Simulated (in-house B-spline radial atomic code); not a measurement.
# Br³²⁺: excited configurations

Wanted: excitation energies of Br³²⁺ as differences of total energies (ΔSCF).

Program: in-house B-spline radial atomic code version 1. Level of theory: Dirac-Hartree-Fock, average of configuration, Fermi nucleus, basis-set limit. These are calculated values, not measurements, unless marked.

### 1 The system

```
element       : bromine (Z = 35)
charge        : +32
electrons     : 3
configuration : [He] 2s1
Hamiltonian   : Dirac-Coulomb
nucleus       : Fermi, rms radius 4.163 fm
```

The outer shells:

[He] 2s1
```
[He] core
2s [↑ ]
```

The boxes draw the filling by Hund's rule, which heavy ions in jj coupling don't follow; these runs average over all states of the configuration.

Settings, as recorded:

```ini
Z = 35
electrons = 3.0
configuration = [He] 2s1
hamiltonian = dirac
method = hf
spin_polarised = False
nucleus = fermi
rms_radius = 4.1629
mass_number = 79
atomic_mass = 78.918337574
speed_of_light = 137.035999084
```

The reference is known from an earlier run: -1365.610792 hartree in all. Up to eight levels, counted from the top:

| orbital | occupation | energy (eV) | <r> (bohr) |
| --- | --- | --- | --- |
| 1s1/2 | 2 | -16154.4 | 0.04241 |
| 2s1/2 | 1 | -3871.59 | 0.1737 |

### 2 Run with [He] 6g1

The settings differ from step 1 so:

```diff
@@ -2,3 +2,3 @@
 electrons = 3.0
-configuration = [He] 2s1
+configuration = [He] 6g1
 hamiltonian = dirac
```

Results of the run (chosen fields of its result record, rounded):

```text
status: converged
iterations: 6
energy [hartree]: {"total": -1238.47218354, "kinetic": 1280.05027922, "nuclear": -2542.54694248, "coulomb": 46.2121726685, "exact_exchange": -22.187692944}
breit [hartree]: {"gaunt": 0.5665147, "retardation": -5.558746e-09, "frequency_dependence": 5.858809e-10}
qed [hartree]: {"self_energy": 0.8446001, "uehling": -0.08716414, "wichmann_kroll": 0.0009357353}
recoil [hartree]: 0.008608911
total_with_corrections [hartree]: -1237.13868824
orbitals [hartree, bohr; first row names the columns]:
  - ["name", "occ", "eps", "<r>"]
  - ["1s1/2", 2.0, -599.65423, 0.042379]
  - ["6g7/2", 0.44444, -15.143309, 1.3309]
  - ["6g9/2", 0.55556, -15.135977, 1.3318]
sum_r [bohr^k]: {"-1": 72.64471, "1": 1.416149, "2": 1.999396}
energy_minus_base [hartree]: 127.138608
energy_minus_base_with_corrections [hartree]: 127.036122
```

It took 0.42 s on 1 thread, shared host.

energy_minus_base is the energy less that of the reference run.

Radial density 4πr²n(r) and radial functions P(r) = rR(r):

| r (bohr) | 4πr²n | 1s1/2 | 6g9/2 |
| --- | --- | --- | --- |
| 0.00321 | 3.245 | 1.2632 | 0.0000 |
| 0.00470 | 6.113 | 1.7337 | 0.0000 |
| 0.00690 | 11.01 | 2.3273 | 0.0000 |
| 0.0101 | 18.40 | 3.0084 | 0.0000 |
| 0.0149 | 27.93 | 3.7063 | 0.0000 |
| 0.0218 | 36.07 | 4.2116 | 0.0000 |
| 0.0320 | 37.30 | 4.2831 | 0.0000 |
| 0.0469 | 27.81 | 3.6985 | 0.0001 |
| 0.0688 | 12.83 | 2.5122 | 0.0008 |
| 0.101 | 2.920 | 1.1984 | 0.0044 |
| 0.148 | 0.2399 | 0.3432 | 0.0215 |
| 0.217 | 0.01265 | 0.0462 | 0.0906 |
| 0.319 | 0.09175 | 0.0020 | 0.3019 |
| 0.468 | 0.4553 | 0.0000 | 0.6739 |
| 0.686 | 0.4786 | 0.0000 | 0.6920 |
| 1.01 | 0.1374 | 0.0000 | -0.3694 |
| 1.48 | 1.107 | 0.0000 | -1.0521 |
| 2.17 | 0.1241 | 0.0000 | -0.3526 |
| 3.18 | 0.0002727 | 0.0000 | -0.0165 |
| 4.66 | 2.021e-09 | 0.0000 | 0.0000 |

Clear maxima of the radial density (full grid of the record): 0.026, 0.57, 1.5 bohr.

### 3 Run with [He] 5s1

The settings differ from step 2 so:

```diff
@@ -2,3 +2,3 @@
 electrons = 3.0
-configuration = [He] 6g1
+configuration = [He] 5s1
 hamiltonian = dirac
```

Results of the run:

```text
status: converged
iterations: 6
energy [hartree]: {"total": -1245.54706163, "kinetic": 1287.58186912, "nuclear": -2557.81613027, "coulomb": 46.9144396005, "exact_exchange": -22.227240086}
breit [hartree]: {"gaunt": 0.5700434, "retardation": -0.0004554985, "frequency_dependence": 1.684154e-05}
qed [hartree]: {"self_energy": 0.8481043, "uehling": -0.08748938, "wichmann_kroll": 0.0009392065}
recoil [hartree]: 0.00865809
total_with_corrections [hartree]: -1244.20724467
orbitals [hartree, bohr; first row names the columns]:
  - ["name", "occ", "eps", "<r>"]
  - ["1s1/2", 2.0, -599.32287, 0.04238]
  - ["5s1/2", 1.0, -22.214115, 1.1136]
sum_r [bohr^k]: {"-1": 73.08097, "1": 1.198374, "2": 1.394516}
energy_minus_base [hartree]: 120.06373
energy_minus_base_with_corrections [hartree]: 119.967566
```

Run time: 0.19 s. Hardware: 1 thread, shared host.

### 4 Run with [He] 4p1

The settings differ from step 3 so:

```diff
@@ -2,3 +2,3 @@
 electrons = 3.0
-configuration = [He] 5s1
+configuration = [He] 4p1
 hamiltonian = dirac
```

Results of the run:

```text
status: converged
iterations: 6
energy [hartree]: {"total": -1257.72765983, "kinetic": 1299.77858628, "nuclear": -2583.77214894, "coulomb": 48.5100142447, "exact_exchange": -22.2441114143}
breit [hartree]: {"gaunt": 0.5760772, "retardation": -0.002258395, "frequency_dependence": -0.0001252837}
qed [hartree]: {"self_energy": 0.844808, "uehling": -0.08715524, "wichmann_kroll": 0.0009356585}
recoil [hartree]: 0.008686157
total_with_corrections [hartree]: -1256.38669179
orbitals [hartree, bohr; first row names the columns]:
  - ["name", "occ", "eps", "<r>"]
  - ["1s1/2", 2.0, -598.53352, 0.042384]
  - ["4p1/2", 0.33333, -34.574732, 0.6849]
  - ["4p3/2", 0.66667, -34.304723, 0.69062]
sum_r [bohr^k]: {"-1": 73.82257, "1": 0.7734822, "2": 0.543301}
energy_minus_base [hartree]: 107.883132
energy_minus_base_with_corrections [hartree]: 107.788119
```

Wall time 0.32 s (1 thread, shared host).

### 5 Run with [He] 5f1

The settings differ from step 4 so:

```diff
@@ -2,3 +2,3 @@
 electrons = 3.0
-configuration = [He] 4p1
+configuration = [He] 5f1
 hamiltonian = dirac
```

Results of the run:

```text
status: converged
iterations: 6
energy [hartree]: {"total": -1245.14739283, "kinetic": 1286.76591459, "nuclear": -2556.74930267, "coulomb": 47.02372161, "exact_exchange": -22.1877263568}
breit [hartree]: {"gaunt": 0.5665191, "retardation": -9.288546e-07, "frequency_dependence": 1.136498e-07}
qed [hartree]: {"self_energy": 0.8446025, "uehling": -0.08716412, "wichmann_kroll": 0.0009357351}
recoil [hartree]: 0.008655312
total_with_corrections [hartree]: -1243.81384513
orbitals [hartree, bohr; first row names the columns]:
  - ["name", "occ", "eps", "<r>"]
  - ["1s1/2", 2.0, -599.24848, 0.042379]
  - ["5f5/2", 0.42857, -21.826539, 0.95162]
  - ["5f7/2", 0.57143, -21.805375, 0.95284]
sum_r [bohr^k]: {"-1": 73.05049, "1": 1.037076, "2": 1.033408}
energy_minus_base [hartree]: 120.463399
energy_minus_base_with_corrections [hartree]: 120.360965
```

It took 0.33 s on 1 thread, shared host.

### 6 Run with [He] 2p1

The settings differ from step 5 so:

```diff
@@ -2,3 +2,3 @@
 electrons = 3.0
-configuration = [He] 5f1
+configuration = [He] 2p1
 hamiltonian = dirac
```

Results of the run:

```text
status: converged
iterations: 7
energy [hartree]: {"total": -1361.62778452, "kinetic": 1405.65432529, "nuclear": -2805.41383719, "coulomb": 60.8291666538, "exact_exchange": -22.6974392681}
breit [hartree]: {"gaunt": 0.6506022, "retardation": -0.01918516, "frequency_dependence": -0.001213056}
qed [hartree]: {"self_energy": 0.8453138, "uehling": -0.08706517, "wichmann_kroll": 0.0009348005}
recoil [hartree]: 0.008845086
total_with_corrections [hartree]: -1360.22955196
orbitals [hartree, bohr; first row names the columns]:
  - ["name", "occ", "eps", "<r>"]
  - ["1s1/2", 2.0, -592.59983, 0.042433]
  - ["2p1/2", 0.33333, -139.74139, 0.14617]
  - ["2p3/2", 0.66667, -137.57389, 0.1493]
sum_r [bohr^k]: {"-1": 80.15519, "1": 0.233124, "2": 0.03131199}
energy_minus_base [hartree]: 3.98300711
energy_minus_base_with_corrections [hartree]: 3.94525836
```

Run time: 0.5 s. Hardware: 1 thread, shared host.

### 7 The excitation energies

| net move | configuration | energy above the reference (eV) | with Breit, QED, recoil (eV) | largest <r> (bohr) |
| --- | --- | --- | --- | --- |
| 2s → 2p | [He] 2p1 | 108.38 | 107.36 | 0.149 |
| 2s → 4p | [He] 4p1 | 2935.65 | 2933.06 | 0.691 |
| 2s → 5s | [He] 5s1 | 3267.10 | 3264.48 | 1.11 |
| 2s → 5f | [He] 5f1 | 3277.98 | 3275.19 | 0.953 |
| 2s → 6g | [He] 6g1 | 3459.62 | 3456.83 | 1.33 |

Quantum defects of the promoted electron, δ = n − ζ/√(−2ε) with ζ = 33 and ε its orbital energy in hartree:

| promotion | δ |
| --- | --- |
| 2s → 4p | 0.021 |
| 2s → 5s | 0.049 |
| 2s → 5f | 0.004 |
| 2s → 6g | 0.003 |

What this shows: The lowest of them is 2s → 2p at 108.38 eV and the highest 2s → 6g at 3459.62 eV. Of those tabulated, the defect is largest for 5s (0.05) and least for 6g (0.00); at this charge much of the defect is relativistic. These are averages over configurations, without correlation, not spectroscopic levels.
